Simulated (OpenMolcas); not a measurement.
# Co⁴⁺ among point charges: CASSCF and CASPT2 levels and susceptibility

Aim: the splitting of the states of Co⁴⁺ in the field of 4 point charges, its lowest levels with spin-orbit coupling and its magnetic susceptibility.

Method: state-averaged CASSCF and CASPT2, spin-orbit coupling by RASSI with atomic mean-field integrals. Code: OpenMolcas 26.06.

## Step 1: The system

* Species: Co⁴⁺ (cobalt, Z = 27, 23 electrons)
* Basis: ANO-RCC-VTZP [6s5p3d2f1g], 59 functions
* Scalar Hamiltonian: DKH2, point nucleus
* Inactive shells: 1s 2s 2p 3s 3p
* Active space: 5 electrons in 5 orbitals (3d)
* Some configurations of this space: 3d5
* Orbitals: optimised for each spin and parity, averaged over all roots

Outer shells as boxes (Hund's rule):

3d5
```
3d [↑ ][↑ ][↑ ][↑ ][↑ ]
```

The ion sits among 4 point charges of -1.5 e arranged as a square (D4h), 2.06 Å from the ion.

The work runs as a chain of OpenMolcas steps in one folder; each step below is one input file. Labels, J, g values, rates, χT and fits are worked out afterwards by a script from the matrices that RASSI stores. The input lists half of the charges; inversion (Group=XYZ) makes the rest.

## Step 2: Basis and integrals

Contents of a.inp:

```
&GATEWAY
Coord
1

Co 0.0 0.0 0.0
Basis=ANO-RCC-VTZP
Group=XYZ
NoMove
AngMom=0.0 0.0 0.0
AMFI
XField
2 Angstrom 0
2.060000 0.000000 0.000000 -1.500000
0.000000 2.060000 0.000000 -1.500000
&SEWARD
```

On the command line:

```bash
> OMP_NUM_THREADS=1 MOLCAS_MEM=1689 MOLCAS_PROJECT=a pymolcas a.inp > a.log
```

Standard output:

```text
Basis set label: CO.ANO-RCC...6S5P3D2F1G.

      Electronic valence basis set:
      ------------------
      Associated Effective Charge  27.000000 au
      Associated Actual Charge     27.000000 au
      Nuclear Model: Point charge

      Shell  nPrim  nBasis  Cartesian Spherical Contaminant
         s      21       6        X
         p      15       5        X
         d      10       3                 X
         f       6       2                 X
         g       4       1                 X
                  Relativistic Douglas-Kroll-Hess integrals:
                    - DKH order of Hamiltonian: 2
                    - DKH order of Properties : 0
                  Atomic mean-field integrals
```

## Step 3: CASSCF: sextets of even parity, 1 root

Contents of a.inp:

```
&RASSCF
FileOrb=start.orb
Symmetry=1
Spin=6
nActEl=5 0 0
Inactive=3 6
Ras2=5 0
CIRoot=1 1 1
SDav=1
CIMx=300
Iter=120 100
PrWF=0.3
OrbListing=Nothing
MaxOrb=0
>>> COPY $Project.JobIph JOB001
```

start.orb holds the contracted functions of the basis, ordered by shell, or the orbitals of the step before.

Standard output, cut to the lines that bear on the results:

```text
[...]
      Number of active orbitals                  5
[...]
      Spin quantum number                      2.5
[...]
      Active orbitals                            5   0
[...]
      Number of CSFs                             1
      Number of root(s) required                 1
[...]
      Convergence after  8 iterations
[...]
      Natural orbitals and occupation numbers for root  1
      sym 1:   1.000000   1.000000   1.000000   1.000000   1.000000
::    RASSCF root number  1 Total energy:  -1394.20823669
```

## Step 4: CASSCF: quartets of even parity, 24 roots

Contents of a.inp:

```
&RASSCF
FileOrb=start.orb
Symmetry=1
Spin=4
nActEl=5 0 0
Inactive=3 6
Ras2=5 0
CIRoot=24 24 1
SDav=24
CIMx=300
Iter=120 100
PrWF=0.3
OrbListing=Nothing
MaxOrb=0
>>> COPY $Project.JobIph JOB002
```

Standard output, cut to the lines that bear on the results:

```text
[...]
      Number of active orbitals                  5
[...]
      Spin quantum number                      1.5
[...]
      Active orbitals                            5   0
[...]
      Number of CSFs                            24
      Number of root(s) required                24
[...]
      Convergence after  7 iterations
[...]
      Natural orbitals and occupation numbers for root  1
      sym 1:   0.912654   1.246891   1.002856   1.084491   0.753108
      Natural orbitals and occupation numbers for root  2
      sym 1:   0.912654   1.246891   1.002856   1.084491   0.753108
      Natural orbitals and occupation numbers for root  3
      sym 1:   1.000000   1.000000   1.212769   1.000000   0.787231
::    RASSCF root number  1 Total energy:  -1394.01812925
::    RASSCF root number  2 Total energy:  -1394.01812925
::    RASSCF root number  3 Total energy:  -1394.01788005
[...]
::    RASSCF root number 21 Total energy:  -1393.87955063
::    RASSCF root number 22 Total energy:  -1393.87937672
::    RASSCF root number 23 Total energy:  -1393.87937672
::    RASSCF root number 24 Total energy:  -1393.87573974
```

## Step 5: CASSCF: doublets of even parity, 75 roots

Contents of a.inp:

```
&RASSCF
FileOrb=start.orb
Symmetry=1
Spin=2
nActEl=5 0 0
Inactive=3 6
Ras2=5 0
CIRoot=75 75 1
SDav=75
CIMx=300
Iter=120 100
PrWF=0.3
OrbListing=Nothing
MaxOrb=0
>>> COPY $Project.JobIph JOB003
```

Standard output, cut to the lines that bear on the results:

```text
[...]
      Number of active orbitals                  5
[...]
      Spin quantum number                      0.5
[...]
      Active orbitals                            5   0
[...]
      Number of CSFs                            75
      Number of root(s) required                75
[...]
      Convergence after  7 iterations
[...]
      Natural orbitals and occupation numbers for root  1
      sym 1:   1.167046   1.040999   0.729748   0.895161   1.167046
      Natural orbitals and occupation numbers for root  2
      sym 1:   1.044745   1.023667   0.966323   0.749476   1.215789
      Natural orbitals and occupation numbers for root  3
      sym 1:   1.215789   1.044745   0.749476   0.966323   1.023667
::    RASSCF root number  1 Total energy:  -1393.93516055
::    RASSCF root number  2 Total energy:  -1393.93496300
::    RASSCF root number  3 Total energy:  -1393.93496300
[...]
::    RASSCF root number 27 Total energy:  -1393.88089830
::    RASSCF root number 28 Total energy:  -1393.88087211
::    RASSCF root number 29 Total energy:  -1393.88078718
::    RASSCF root number 30 Total energy:  -1393.88078718
```

## Step 6: State interaction with spin-orbit coupling

Contents of a.inp:

```
&RASSI
NrOfJobIphs=3 1 24 75
1
1 2 3 4 5 6 7 8 9 10 11 12 13 14 15 16 17 18 19 20 21 22 23 24
1 2 3 4 5 6 7 8 9 10 11 12 13 14 15 16 17 18 19 20 21 22 23 24 25 26 27
28 29 30 31 32 33 34 35 36 37 38 39 40 41 42 43 44 45 46 47 48 49 50 51
52 53 54 55 56 57 58 59 60 61 62 63 64 65 66 67 68 69 70 71 72 73 74 75
IphNames
JOB001
JOB002
JOB003
EJob
SpinOrbit
DIPRint=1.0
SOCoupling=1000.0
Subsets=2
Property=9
'ANGMOM' 1 'ANGMOM' 2 'ANGMOM' 3 'MLTPL  1' 1 'MLTPL  1' 2 'MLTPL  1' 3
'AMFI' 1 'AMFI' 2 'AMFI' 3
SOProperty=3
'ANGMOM' 1 'ANGMOM' 2 'ANGMOM' 3
```

Standard output:

```text
SPIN-FREE ENERGIES:
  (Shifted by EMIN (a.u.) =      -1394.2082366947)

 SF State       Relative EMIN(au)   Rel lowest level(eV)    D:o, cm**(-1)      L_eff

     1             0.0000000000        0.0000000000              0.0000         0.0
     2             0.1901074456        5.1730871304          41723.7615         4.0
     3             0.1901074456        5.1730871304          41723.7615         4.0
     4             0.1903566411        5.1798680865          41778.4536         4.0
     5             0.1911700761        5.2020027794          41956.9820         4.0
     6             0.1920909803        5.2270618581          42159.0971         4.0
     7             0.1920909803        5.2270618581          42159.0971         4.0
     8             0.1927076840        5.2438432211          42294.4479         4.0
     9             0.1937692229        5.2727291676          42527.4288         3.9
    10             0.1947666646        5.2998709381          42746.3419         4.0
    11             0.2153264994        5.8593325437          47258.7041         1.4
    12             0.2153264994        5.8593325437          47258.7041         1.4
    13             0.2254387875        6.1345019217          49478.0948         1.2
    14             0.2342077734        6.3731181825          51402.6647         2.1
    15             0.2353881876        6.4052388919          51661.7357         2.1
    16             0.2417488237        6.5783206169          53057.7340         2.0
    17             0.2464715827        6.7068334368          54094.2598         1.8
    18             0.2464715827        6.7068334368          54094.2598         1.8
    26             0.2730761460        7.4307804830          59933.2865         6.0
    27             0.2732736965        7.4361561051          59976.6438         6.0
    28             0.2732736965        7.4361561051          59976.6438         6.0
    29             0.2736475405        7.4463289188          60058.6931         6.0
    30             0.2739505348        7.4545738139          60125.1926         6.0
    31             0.2740102789        7.4561995340          60138.3049         6.0
    32             0.2740104633        7.4562045530          60138.3454         6.0
    33             0.2740104633        7.4562045530          60138.3454         6.0
    34             0.2744846510        7.4691078557          60242.4176         6.0
    35             0.2749897177        7.4828514221          60353.2669         6.0
    36             0.2749897177        7.4828514221          60353.2669         6.0
    37             0.2752969105        7.4912105636          60420.6879         6.0
    38             0.2753163122        7.4917385102          60424.9461         6.0
    39             0.3052013716        8.3049524046          66983.9585         2.4
    40             0.3090791898        8.4104732141          67835.0412         2.3
    41             0.3090791898        8.4104732141          67835.0412         2.3
    42             0.3096477366        8.4259441620          67959.8229         2.3
    43             0.3111114989        8.4657751624          68281.0815         2.1
    44             0.3150743471        8.5736097541          69150.8262         3.1
    45             0.3152461527        8.5782848229          69188.5331         3.1
    46             0.3152461527        8.5782848229          69188.5331         3.1
    47             0.3178731676        8.6497695398          69765.0963         2.9
Eigenvalues of complex Hamiltonian:
   -----------------------------------
  (Shifted by EMIN (a.u.) =      -1394.2082366947)

 SO State       Relative EMIN(au)   Rel lowest level(eV)    D:o, cm**(-1)     J-value

     1            -0.0002342768        0.0000000000              0.0000         2.5
     2            -0.0002342768        0.0000000000              0.0000         2.5
     3            -0.0002332442        0.0000281003              0.2266         2.1
     4            -0.0002332442        0.0000281003              0.2266         2.1
     5            -0.0002311824        0.0000842046              0.6792         1.2
     6            -0.0002311824        0.0000842046              0.6792         1.2
     7             0.1892301657        5.1555901261          41582.6387         3.6
     8             0.1892301657        5.1555901261          41582.6387         3.6
     9             0.1895771760        5.1650327578          41658.7986         3.7
    10             0.1895771760        5.1650327578          41658.7986         3.7
    11             0.1896377008        5.1666797202          41672.0823         3.9
    12             0.1896377008        5.1666797202          41672.0823         3.9
    13             0.1900258212        5.1772410143          41757.2649         3.4
    14             0.1900258212        5.1772410143          41757.2649         3.4
    15             0.1901457091        5.1805033309          41783.5772         3.2
    16             0.1901457091        5.1805033309          41783.5772         3.2
    17             0.1902559785        5.1835039131          41807.7786         3.3
    18             0.1902559785        5.1835039131          41807.7786         3.3
    19             0.1909727488        5.2030082267          41965.0915         3.8
    20             0.1909727488        5.2030082267          41965.0915         3.8
    21             0.1913207956        5.2124790634          42041.4789         3.6
    22             0.1913207956        5.2124790634          42041.4789         3.6
    23             0.1914809850        5.2168380395          42076.6364         3.5
    24             0.1914809850        5.2168380395          42076.6364         3.5
    25             0.1917246336        5.2234680540          42130.1111         4.0
    26             0.1917246336        5.2234680540          42130.1111         4.0
    27             0.1919088726        5.2284814521          42170.5469         3.9
    28             0.1919088726        5.2284814521          42170.5469         3.9
    29             0.1922363343        5.2373921408          42242.4164         4.0
    30             0.1922363343        5.2373921408          42242.4164         4.0
    31             0.1924745630        5.2438746733          42294.7016         4.9
    32             0.1924745630        5.2438746733          42294.7016         4.9
    33             0.1925271198        5.2453048170          42306.2365         4.5
    34             0.1925271198        5.2453048170          42306.2365         4.5
    35             0.1934636266        5.2707884654          42511.7760         1.8
    36             0.1934636266        5.2707884654          42511.7760         1.8
    37             0.1936303439        5.2753250733          42548.3662         2.0
    38             0.1936303439        5.2753250733          42548.3662         2.0
    39             0.1944806978        5.2984643817          42734.9973         1.9
    40             0.1944806978        5.2984643817          42734.9973         1.9
    41             0.1946245297        5.3023782482          42766.5647         2.1
Weights of the five most important spin-orbit-free states for each spin-orbit state.

 SO State  Total energy (au)           Spin-free states, spin, and weights
 -------------------------------------------------------------------------------------------------------
    1        -0.000234       1 2.5  0.9989   13 1.5  0.0006   12 1.5  0.0002   11 1.5  0.0002   17 1.5  0.0000
    2        -0.000234       1 2.5  0.9989   13 1.5  0.0006   11 1.5  0.0002   12 1.5  0.0002   17 1.5  0.0000
    3        -0.000233       1 2.5  0.9990   13 1.5  0.0004   12 1.5  0.0002   11 1.5  0.0002   18 1.5  0.0001
    4        -0.000233       1 2.5  0.9990   13 1.5  0.0004   11 1.5  0.0002   12 1.5  0.0002   18 1.5  0.0001
    5        -0.000231       1 2.5  0.9990   12 1.5  0.0004   11 1.5  0.0004   17 1.5  0.0001   18 1.5  0.0001
    6        -0.000231       1 2.5  0.9990   12 1.5  0.0004   11 1.5  0.0004   18 1.5  0.0001   17 1.5  0.0001
    7         0.189230       2 1.5  0.4599    3 1.5  0.4599    4 1.5  0.0696    6 1.5  0.0025    7 1.5  0.0025
    8         0.189230       3 1.5  0.4599    2 1.5  0.4599    4 1.5  0.0696    7 1.5  0.0025    6 1.5  0.0025
    9         0.189577       2 1.5  0.4434    3 1.5  0.4434    4 1.5  0.1020    9 1.5  0.0033   10 1.5  0.0018
   10         0.189577       3 1.5  0.4434    2 1.5  0.4434    4 1.5  0.1020    9 1.5  0.0033   10 1.5  0.0018
   11         0.189638       4 1.5  0.6397    5 1.5  0.1427    2 1.5  0.1055    3 1.5  0.1055    9 1.5  0.0020
   12         0.189638       4 1.5  0.6397    5 1.5  0.1427    2 1.5  0.1055    3 1.5  0.1055    9 1.5  0.0020
```

These steps took 25 s in all on 1 thread of Intel Xeon Platinum 8488C (Sapphire Rapids), shared host.

States without spin-orbit coupling:

```
  state  degeneracy  E (cm-1)  free-ion L (%)
    6A1           1         0         S (100)
     4E           2     41724          G (97)
    4B1           1     41778          G (97)
    4B2           1     41957          G (98)
     4E           2     42159          G (99)
    4A1           1     42294         G (100)
    4A2           1     42527          G (97)
    4A1           1     42746         G (100)
     4E           2     47259          P (74)
    4A2           1     49478          P (97)
    4B1           1     51403          D (94)
    4B2           1     51662          D (96)
    4A1           1     53058         D (100)
     4E           2     54094          D (72)
    2B2           1     59933          I (97)
     2E           2     59977          I (97)
    2A1           1     60059          I (99)
    2A2           1     60125          I (97)
doublet           3     60138          I (99)
    2A1           1     60242          I (99)
     2E           2     60353          I (99)
    2B1           1     60421          I (99)
    2B2           1     60425          I (99)
    2B2           1     66984          D (63)
```

With spin-orbit coupling:

| E (cm-1) | Degeneracy | Label | 2S+1 | g |
| --- | --- | --- | --- | --- |
| 0.0 | 2 | E1/2 | 6 | 2.00 6.01 6.01 |
| 0.2 | 2 | E3/2 | 6 | 0.00 0.00 6.01 |
| 0.7 | 2 | E3/2 | 6 | 0.00 0.00 10.01 |
| 41583 | 2 | E3/2 | 4 | 0.34 2.23 2.23 |
| 41659 | 2 | E3/2 | 4 | 0.04 0.04 3.30 |
| 41672 | 2 | E1/2 | 4 | 0.10 0.10 3.94 |
| 41757 | 2 | E1/2 | 4 | 0.16 0.16 6.13 |
| 41784 | 2 | E3/2 | 4 | 0.12 0.69 0.69 |
| 41808 | 2 | E1/2 | 4 | 0.06 0.06 10.82 |
| 41965 | 2 | E3/2 | 4 | 3.31 3.31 4.08 |
| 42041 | 2 | E1/2 | 4 | 0.39 0.39 8.98 |
| 42077 | 2 | E1/2 | 4 | 1.51 1.51 3.89 |
| 42130 | 2 | E1/2 | 4 | 0.35 3.33 3.33 |
| 42171 | 2 | E3/2 | 4 | 0.10 0.10 3.84 |
| 42242 | 2 | E3/2 | 4 | 0.20 0.20 7.88 |
| 42295 | 2 | E1/2 | 4 | 1.96 5.55 5.55 |
| 42306 | 2 | E3/2 | 4 | 0.04 0.04 5.87 |
| 42512 | 2 | E3/2 | 4 | 0.00 0.00 4.75 |
| 42548 | 2 | E1/2 | 4 | 1.45 3.64 3.64 |
| 42735 | 2 | E3/2 | 4 | 0.00 0.00 7.29 |
| 42767 | 2 | E1/2 | 4 | 2.57 3.72 3.72 |
| 46560 | 2 | E1/2 | 4 | 1.10 1.10 3.94 |
| 46868 | 2 | E1/2 | 4 | 0.04 0.62 0.62 |
| 47228 | 2 | E3/2 | 4 | 0.02 0.02 3.94 |

The table of states holds 24 of 75 computed; the rest, higher up, is left out. Principal g values are given for doublets only; a zero marks a field direction without first-order Zeeman splitting.

Powder χT (cm³ K/mol): 4.38 at 2 K, 4.38 at 5 K, 4.38 at 10 K, 4.38 at 20 K, 4.39 at 50 K, 4.39 at 100 K, 4.39 at 150 K, 4.39 at 200 K, 4.39 at 250 K, 4.39 at 300 K.

[end of part 1 of 2]
